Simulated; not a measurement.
# HfC: response to strain

HfC is deformed so: equal xx and yy strain of -1 %. What stress and forces result, by LAPW, PAW and all-electron datasets made for the crystal?

Program: an electronic-structure code. Level of theory: DFT PBEsol, scalar-relativistic. These are calculated values, not measurements.

## 1. The structure to begin with

The structure is cubic, space group Fm-3m (No. 225). Conventional cell: a = 4.650 Å, b = 4.650 Å, c = 4.650 Å, α = 90.00°, β = 90.00°, γ = 90.00°. Around Hf (site symmetry m-3m) lie 6 C at 2.33 Å. C (site symmetry m-3m) has 6 Hf at 2.33 Å as nearest neighbours.

Structure file:

```
Hf C
1.0
     0.00000    2.32500    2.32500
     2.32500    0.00000    2.32500
     2.32500    2.32500    0.00000
Hf C
1 1
Direct
  0.50000 0.50000 0.50000
  0.00000 0.00000 0.00000
```

Atoms are numbered in the order of the input: Hf1, C2.

## 2. After the deformation

Space group Fm-3m before, I4/mmm after.

## 3. All-electron LAPW

input.yaml

```yaml
crystal:
  lattice:
    - [0.0, 2.30175, 2.325]
    - [2.30175, 0.0, 2.325]
    - [2.30175, 2.30175, 0.0]
  atoms:
    - { symbol: Hf, position: [0.5, 0.5, 0.5] }
    - { symbol: C, position: [0.0, 0.0, 0.0] }
kpoints:
  mp_grid: { grid: [15, 15, 15] }
  band_path:
    path:
      - [0.0, 0.0, 0.0]
      - [0.0, 0.5, 0.5]
      - [0.25, 0.75, 0.5]
      - [0.0, 0.5, 0.0]
      - [0.0, 0.0, 0.0]
      - [0.5, 0.5, 0.0]
      - [0.3725125, 0.6274875, 0.0]
      - [-0.3725125, 0.3725125, 0.0]
      - [0.0, 0.0, 0.0]
    npoints: 5
scf:
  occupations: { method: fermi_dirac, width: 0.05 }
hamiltonian:
  xc: pbesol
  pseudopotentials: { kind: all_electron, lapw: { basis_error: 0.001 } }
output:
  forces: true
  stress: true
  eigenvalues: true
```

Started as:

```bash
$ dft run input.yaml --threads 1 --pin off --max-ram 3072MiB --backend cpu --events-out ev --progress --plain --runs-dir out
```

Standard output:

```text
LAPW: plane waves up to 9.010 Å⁻¹, error target 1.0e-3 eV per atom; small_component_spin mean_spin; C in spheres of 0.945 Å, 6 of its electrons in bands, Dirac shells []; Hf in spheres of 1.357 Å, 42 of its electrons in bands, Dirac shells []
Engine: dft
Pseudopotentials: kind: all_electron
Pseudopotential: Hf, LAPW, valence charge 42, Koelling and Harmon's equation, gaussian nucleus
Pseudopotential: C, LAPW, valence charge 6, Koelling and Harmon's equation, gaussian nucleus
Functional definition: PBEsol
  exchange = pbesol_x
  correlation = pbesol_c
Crystal: 2 atoms, lattice volume = 24.636 Å³
Basis set: ecut = 309.2726334718678 eV, 315 PW (Γ), exchange–correlation at level 2
Bands: 29, of which v1, the nominal top of the filled ones, is band 24 counted from 1 (23 counted from 0)
Symmetry: 16 space group operations
Space group: I4/mmm (ITA 139), of the structure as read, at distance tolerance 2.9e-5 Å
k-points: 288 of 3375
Non-local potential: Hf, projectors of the file, none
Non-local potential: C, projectors of the file, none
Initial density: superposition of atomic densities (chi_scale 0.1, normalization cell, long waves kept (reshape's long-wave potential 0.00 eV rms))
Initial wavefunctions: plane waves of lowest kinetic energy (no species holds an atomic orbital)
Functional: x = pbesol(κ = 0.804, μ = 0.12345679012345678), c = pbesol(β = 0.046)
iter 1 solved again at ethr=1.15e-2 eV; its pass at ethr=1.00e-1 eV (dr2=5.52e0 eV) is discarded
SCF iter   1: F=—  HF=-411163.415017 eV  |F-HF|=—  |Δ(HF+E_count)|=         —  Δρ=1.27e-1  dr2=5.52e0  ethr=1.15e-2  ⟨swp⟩=2.0  Hψ=49916  notcnv=0
preconditioner: auto → Kerker (q_TF=auto, 3.049 Å⁻¹)  [metal: Δε(μ)=0.046 eV  Ē_g=18.124 eV  σ=0.050 eV  W_gap=0.22  n_scr=14 (ndim 8)  ℏωp=39.6 eV  f_vac=0.000  D(μ)=0.12/eV (n_scr^D=0)]
iter 2 solved again at ethr=5.70e-4 eV; its pass at ethr=1.15e-2 eV (dr2=2.73e-1 eV) is discarded
SCF iter   2: F=—  HF=-411161.607759 eV  |F-HF|=—  |Δ(HF+E_count)|=    1.81e0  Δρ=3.01e-2  dr2=2.73e-1  ethr=5.70e-4  ⟨swp⟩=2.0  Hψ=42556  notcnv=0
SCF iter   3: F=—  HF=-411161.582827 eV  |F-HF|=—  |Δ(HF+E_count)|=         —  Δρ=2.76e-2  dr2=2.68e-1  ethr=5.69e-4  ⟨swp⟩=2.0  Hψ=25625  notcnv=0
the basis was enlarged: its passes take 268.4 KiB over the memory plan, 1 of 1 planned eigensolver slots
SCF iter   4: F=—  HF=-411161.576518 eV  |F-HF|=—  |Δ(HF+E_count)|=   6.31e-3  Δρ=1.60e-2  dr2=9.27e-2  ethr=5.58e-4  ⟨swp⟩=2.0  Hψ=23272  notcnv=0
SCF iter   5: F=—  HF=-411161.536724 eV  |F-HF|=—  |Δ(HF+E_count)|=   3.98e-2  Δρ=3.63e-3  dr2=3.99e-3  ethr=1.93e-4  ⟨swp⟩=2.7  Hψ=25956  notcnv=0
SCF iter   6: F=—  HF=-411161.535976 eV  |F-HF|=—  |Δ(HF+E_count)|=   7.48e-4  Δρ=1.20e-3  dr2=5.01e-4  ethr=8.32e-6  ⟨swp⟩=2.0  Hψ=24780  notcnv=0
SCF iter   7: F=—  HF=-411161.535942 eV  |F-HF|=—  |Δ(HF+E_count)|=   3.44e-5  Δρ=4.54e-4  dr2=6.71e-5  ethr=1.04e-6  ⟨swp⟩=2.0  Hψ=24783  notcnv=0
SCF iter   8: F=—  HF=-411161.535940 eV  |F-HF|=—  |Δ(HF+E_count)|=   1.33e-6  Δρ=1.14e-4  dr2=3.59e-6  ethr=1.40e-7  ⟨swp⟩=2.0  Hψ=24783  notcnv=0
SCF iter   9: F=—  HF=-411161.535939 eV  |F-HF|=—  |Δ(HF+E_count)|=   1.16e-6  Δρ=4.23e-5  dr2=5.19e-7  ethr=7.48e-9  ⟨swp⟩=2.7  Hψ=25371  notcnv=0
SCF iter  10: F=-411161.535939 eV  HF=-411161.535939 eV  |F-HF|=2.69e-8  |Δ(HF+E_count)|=   1.19e-7  Δρ=1.10e-5  dr2=3.23e-8  ethr=1.08e-9  ⟨swp⟩=2.7  Hψ=25349  notcnv=0
SCF 1 converged in 10 iterations: F = -411161.535939 eV  dr2 = 3.23e-8
NSCF: frozen V_eff on 41 k-points
SCF converged after 10 iterations
Free energy (F): -411161.535939 eV
Harris-Foulkes:  -411161.535939 eV  (|F-HF|=2.69e-8)
Internal energy: -411161.532938 eV  (E = F + TS)
E sigma→0 (E₀):  -411161.534438 eV
Entropy (-TS):   -0.003001 eV (-1.501 meV/atom)
Fermi energy:    20.761494 eV
--- Per-component energies (eV) ---
  E_band       = -4253.286435
  E_kinetic    = 457331.773027
  E_xc         = -8434.648949
  E_electrostatic = -860058.657016  (all electrons and nuclei)
  E_smearing   = -0.003001  (= −TS)
  E_closure    = 0.000000  (closes the sum)
  E_atoms      = -411142.005238  (free atoms, spherical and without spin; not in F)
  Σ components = -411161.535939   (vs F -411161.535939, Δ=0.00e0)
  Basis errors (estimates in eV, not in F): energy 3.6e-4 per atom: plane waves 3.2e-4 (1.8e-4 summed), levels above the bands 1.6e-64, relativity 2.7e-8, radial functions 3.8e-5, core shells 1.5e-7; eigenvalues (radial functions only) 3.8e-6; not estimated: angular momenta, meshes, grids; target (lapw.basis_error) 1.0e-3; muffin-tin radii C 0.945 Å, Hf 1.357 Å
--- Forces (eV/Å), atoms counted from 1 ---
  atom   1  Hf     0.00000000    -0.00000000    -0.00000000
  atom   2  C     -0.00000000     0.00000000    -0.00000000
  max |Σ_I F_I| component: 7.89e-31 eV/Å
--- Stress (GPa, compression-positive) ---
       -0.469516       0.000000       0.000000
        0.000000      -0.469516       0.000000
        0.000000       0.000000      -4.515816
  P = ⅓ Tr σ = -1.8183 GPa (-18.183 kbar)
--- Band table (eV; the first three rows and the last of 288) ---
  k-point 0: bands = ["-351.3442", "-351.3392", "-351.3392", "-242.4271", "-179.4311", "-179.4311", "-179.4270", "-179.4152", "-179.4098", "-40.2075", "-8.6669", "-8.6570", "-8.6570", "8.3704", "9.8180", "9.8212", "9.8258", "9.8258", "9.9127", "9.9139", "9.9139", "21.8340", "21.8884", "21.8884", "22.0230", "22.1335", "22.1335", "24.0911", "24.2360"]
  k-point 1: bands = ["-351.3442", "-351.3392", "-351.3392", "-242.4271", "-179.4311", "-179.4311", "-179.4270", "-179.4152", "-179.4098", "-40.2055", "-8.6952", "-8.6664", "-8.6600", "8.4839", "9.8197", "9.8238", "9.8282", "9.8286", "9.9104", "9.9112", "9.9137", "20.9832", "21.2272", "21.2821", "22.3349", "22.3874", "22.7050", "24.6765", "24.8228"]
  k-point 2: bands = ["-351.3442", "-351.3392", "-351.3392", "-242.4271", "-179.4311", "-179.4311", "-179.4270", "-179.4152", "-179.4098", "-40.2001", "-8.7901", "-8.6769", "-8.6684", "8.8091", "9.8245", "9.8327", "9.8366", "9.8386", "9.9033", "9.9036", "9.9140", "19.8287", "20.3389", "20.3900", "22.7195", "22.7603", "23.1548", "25.8758", "26.0328"]
  k-point 287: bands = ["-351.3442", "-351.3392", "-351.3392", "-242.4271", "-179.4311", "-179.4311", "-179.4270", "-179.4152", "-179.4098", "-40.1488", "-9.3020", "-8.9175", "-8.8971", "9.8528", "9.8555", "9.8571", "9.8671", "9.8804", "9.8838", "9.8852", "10.3575", "18.0899", "18.7341", "20.5868", "20.8773", "26.4615", "27.5487", "27.5843", "29.4436"]
```

Run time: 70 s. Hardware: 1 thread of Arm Neoverse V1, shared host; peak memory 0.84 GiB.

Read from it: pressure -1.82 GPa; no gap.

## 4. PAW on the default files

input.yaml

```yaml
crystal:
  lattice:
    - [0.0, 2.30175, 2.325]
    - [2.30175, 0.0, 2.325]
    - [2.30175, 2.30175, 0.0]
  atoms:
    - { symbol: Hf, position: [0.5, 0.5, 0.5] }
    - { symbol: C, position: [0.0, 0.0, 0.0] }
kpoints:
  mp_grid: { grid: [15, 15, 15] }
scf:
  occupations: { method: fermi_dirac, width: 0.05 }
hamiltonian:
  xc: pbesol
  pseudopotentials: { kind: paw }
output:
  forces: true
  stress: true
  eigenvalues: true
  efg: { contact_densities: true }
```

Started as:

```bash
$ dft run input.yaml --threads 1 --pin off --max-ram 3072MiB --backend cpu --events-out ev --progress --plain --runs-dir out
```

Standard output:

```text
Hf: output.efg is read without spin–orbit coupling, which moves field gradients at and beside such atoms by some per cent and up to a factor of two; PAW files take it under magnetization.noncollinear and magnetization.spin_orbit
[... 1 set-up line as earlier in the session ...]
Pseudopotentials: kind: paw
Pseudopotential: Hf, paw, valence charge 26, recommended cutoff 420 eV (normal)
Pseudopotential: C, paw, valence charge 4, recommended cutoff 420 eV (normal)
[... 3 set-up lines as earlier in the session ...]
Crystal: 2 atoms, lattice volume = 24.636 Å³
Basis set: ecut = 420 eV, 531 PW (Γ), exchange–correlation on 48×48×48 points (8 copies of the dense FFT grid, shifted against one another)
Bands: 19, of which v1, the nominal top of the filled ones, is band 15 counted from 1 (14 counted from 0)
[... 2 set-up lines as earlier in the session ...]
k-points: 288 of 3375
Non-local potential: Hf, projectors of the file, l = 0: 3, l = 1: 2, l = 2: 2, l = 3: 3
Non-local potential: C, projectors of the file, l = 0: 2, l = 1: 2, l = 2: 1
PAW form: soft (Blöchl's): semilocal exchange-correlation on the pseudo side does not see the compensation charge
PAW frozen core: Hf, regenerated for the run's functional, and the local potential with it (the file was generated under x = pbe(κ = 0.804, μ = 0.2195149727645171), c = pbe(β = 0.06672455060314922))
PAW frozen core: C, regenerated for the run's functional, and the local potential with it (the file was generated under x = pbe(κ = 0.804, μ = 0.2195149727645171), c = pbe(β = 0.06672455060314922))
PAW one-centre angular grid: Hf, 590 points (default); XC on 64 Gauss nodes
PAW one-centre angular grid: C, 110 points (default); XC on 64 Gauss nodes
Initial density: superposition of atomic densities (neutral atoms: chi_scale 0, normalization atom), corrected by the library's trained network
Initial wavefunctions: pseudopotential atomic-orbital guess
[... 1 set-up line as earlier in the session ...]
SCF iter   1: F=—  HF=-15846.710453 eV  |F-HF|=—  |Δ(HF+E_count)|=         —  Δρ=9.42e-3  dr2=2.74e-2  ethr=1.77e-3  ⟨swp⟩=5.2  Hψ=22914  notcnv=0
preconditioner: auto → Kerker (q_TF=auto, 2.819 Å⁻¹)  [metal: Δε(μ)=0.004 eV  Ē_g=18.149 eV  σ=0.050 eV  W_gap=0.02  n_scr=14 (ndim 8)  ℏωp=39.6 eV  f_vac=0.000  D(μ)=0.38/eV (n_scr^D=0)]
SCF iter   2: F=—  HF=-15846.704043 eV  |F-HF|=—  |Δ(HF+E_count)|=   6.41e-3  Δρ=3.01e-3  dr2=2.61e-3  ethr=9.13e-5  ⟨swp⟩=1.9  Hψ=8492  notcnv=0
SCF iter   3: F=—  HF=-15846.703471 eV  |F-HF|=—  |Δ(HF+E_count)|=   5.72e-4  Δρ=6.38e-4  dr2=3.96e-5  ethr=8.71e-6  ⟨swp⟩=2.1  Hψ=8549  notcnv=0
SCF iter   4: F=—  HF=-15846.703454 eV  |F-HF|=—  |Δ(HF+E_count)|=   1.70e-5  Δρ=4.43e-4  dr2=2.49e-5  ethr=1.32e-7  ⟨swp⟩=2.1  Hψ=10095  notcnv=0
SCF iter   5: F=—  HF=-15846.703455 eV  |F-HF|=—  |Δ(HF+E_count)|=   1.06e-6  Δρ=1.60e-4  dr2=4.11e-6  ethr=8.29e-8  ⟨swp⟩=1.1  Hψ=5589  notcnv=0
SCF iter   6: F=—  HF=-15846.703454 eV  |F-HF|=—  |Δ(HF+E_count)|=   7.86e-7  Δρ=3.12e-5  dr2=1.56e-7  ethr=1.37e-8  ⟨swp⟩=2.0  Hψ=9660  notcnv=0
SCF iter   7: F=-15846.703454 eV  HF=-15846.703454 eV  |F-HF|=7.14e-9  |Δ(HF+E_count)|=   8.12e-8  Δρ=7.81e-6  dr2=1.32e-8  ethr=3.33e-10  ⟨swp⟩=5.6  Hψ=24377  notcnv=0
SCF 1 converged in 7 iterations: F = -15846.703454 eV  dr2 = 1.32e-8
SCF converged after 7 iterations
Free energy (F): -15846.703454 eV
Harris-Foulkes:  -15846.703454 eV  (|F-HF|=7.14e-9)
Internal energy: -15846.700454 eV  (E = F + TS)
E sigma→0 (E₀):  -15846.701954 eV
Entropy (-TS):   -0.002999 eV (-1.500 meV/atom)
Fermi energy:    20.397294 eV
--- Per-component energies (eV) ---
  E_band       = 123.025075
  E_kinetic    = 512.491124
  E_local      = -4938.887030  (includes V_loc(G=0)·N_el)
  E_nonlocal   = -1211.108209
  E_hartree    = 2337.545347
  E_xc         = -346.597900
  E_vxc        = -326.951415  (∫ρ·V_xc dr)
  E_paw        = -6902.659517  (= ΣΔE_a)
  E_vpaw       = 1412.384602  (= ΣTr[D̂ρ^β])
  E_aug_tail   = 0.000005  (compensation charges beyond the density's cutoff)
  E_ewald      = -5298.756466
  E_core_change = 1.272192  (= ΣΔE_core)
  E_smearing   = -0.002999  (= −TS)
  E_closure    = 0.000000  (closes the sum)
  Σ components = -15846.703454   (vs F -15846.703454, Δ=0.00e0)
--- Forces (eV/Å), atoms counted from 1 ---
  atom   1  Hf     0.00000000    -0.00000000    -0.00000000
  atom   2  C     -0.00000000     0.00000000     0.00000000
  max |Σ_I F_I| component: 9.94e-29 eV/Å
--- Stress (GPa, compression-positive) ---
       -0.513559       0.000000       0.000000
        0.000000      -0.513559       0.000000
        0.000000       0.000000      -4.569126
  P = ⅓ Tr σ = -1.8654 GPa (-18.654 kbar)
--- PAW observables at the nuclei: V_zz in 10²¹ V/m², potentials from the cell's mean, atoms counted from 1 ---
  atom   1  Hf V_zz =    +3.747751   η = 0.0000   by run symmetry: allowed
            electrostatic potential = -14185.172149 V   contact ρ = 7519036.407881 e/Å³
  atom   2  C  V_zz =    +0.119282   η = 0.0000   by run symmetry: allowed
            electrostatic potential = -427.658830 V   contact ρ = 862.043909 e/Å³
--- Band table (eV; the first three rows and the last of 288) ---
  k-point 0: bands = ["-40.5701", "-9.0316", "-9.0213", "-9.0213", "8.0081", "9.4604", "9.4636", "9.4685", "9.4685", "9.5553", "9.5565", "9.5565", "21.4663", "21.5207", "21.5207", "21.6615", "21.7719", "21.7719", "23.7304"]
  k-point 1: bands = ["-40.5681", "-9.0596", "-9.0309", "-9.0243", "8.1217", "9.4622", "9.4662", "9.4708", "9.4713", "9.5530", "9.5538", "9.5564", "20.6187", "20.8619", "20.9169", "21.9725", "22.0251", "22.3410", "24.3152"]
  k-point 2: bands = ["-40.5626", "-9.1545", "-9.0413", "-9.0327", "8.4470", "9.4669", "9.4751", "9.4793", "9.4812", "9.5460", "9.5462", "9.5566", "19.4642", "19.9743", "20.0254", "22.3570", "22.3978", "22.7900", "25.5140"]
  k-point 287: bands = ["-40.5114", "-9.6665", "-9.2817", "-9.2613", "9.4956", "9.4981", "9.4998", "9.5095", "9.5230", "9.5263", "9.5278", "9.9960", "17.7278", "18.3725", "20.2227", "20.5131", "26.1004", "27.1842", "27.2200"]
```

Run time: 9.2 s. Hardware: 1 thread of Arm Neoverse V1, shared host; peak memory 0.45 GiB.

Read from it: pressure -1.87 GPa; no gap; Vzz Hf1 3.75 (η = 0.00), C2 0.12 (η = 0.00) (10²¹ V/m²).

[end of part 1 of 2]
